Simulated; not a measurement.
NaAlO3:

```
Al Na O
1.0
     3.75438    0.00000    0.00000
     0.00000    3.75438    0.00000
     0.00000    0.00000    3.75438
Al Na O
1 1 3
Direct
  0.50000 0.50000 0.50000
  0.00000 0.00000 0.00000
  0.00000 0.50000 0.50000
  0.50000 0.00000 0.50000
  0.50000 0.50000 0.00000
```

The cell comes from a database or a generator and needn't be the stable form of this composition.

Base run:

```yaml
Program: an electronic-structure code
Functional: PBEsol
Potentials_or_basis: built-in PAW
Cutoff: 420 eV
Density_cutoff: 1680 eV
k_mesh: 7 × 7 × 7
Occupations: fermi-dirac, width 0.05 eV
Spin: no spin polarisation
```

Its results: band gap on the k mesh none (metal or under the smearing width); pressure -5.2 GPa.

Problem. After a change of settings the same cell gave: band gap on the k mesh none (metal or under the smearing width); pressure -10.3 GPa. Which change was it?
A. k mesh from 7 × 7 × 7 to 6 × 6 × 6
B. functional from PBEsol to r2SCAN; cutoff from 420 eV to 500 eV; density cutoff from 1680 eV to 2000 eV
C. functional from PBEsol to LDA

Solution. C.

LDA binds more tightly than PBEsol, so the same cell stands under less pressure.

Caveats: the PAW data sets come from PBE, with cores solved anew for the run's functional, which leaves a small shift of forces and pressure.

Not every run made on this cell is shown here.

Cost: 6 timed runs behind this (inputs of 5 atoms) took 1.2 to 57 s of wall time each (median 5.3 s), on 1 to 2 threads of various AMD EPYC and Intel Xeon processors, plus one NVIDIA H100 GPU for 2 of the runs. The hosts were shared with other jobs. The program was a development build.
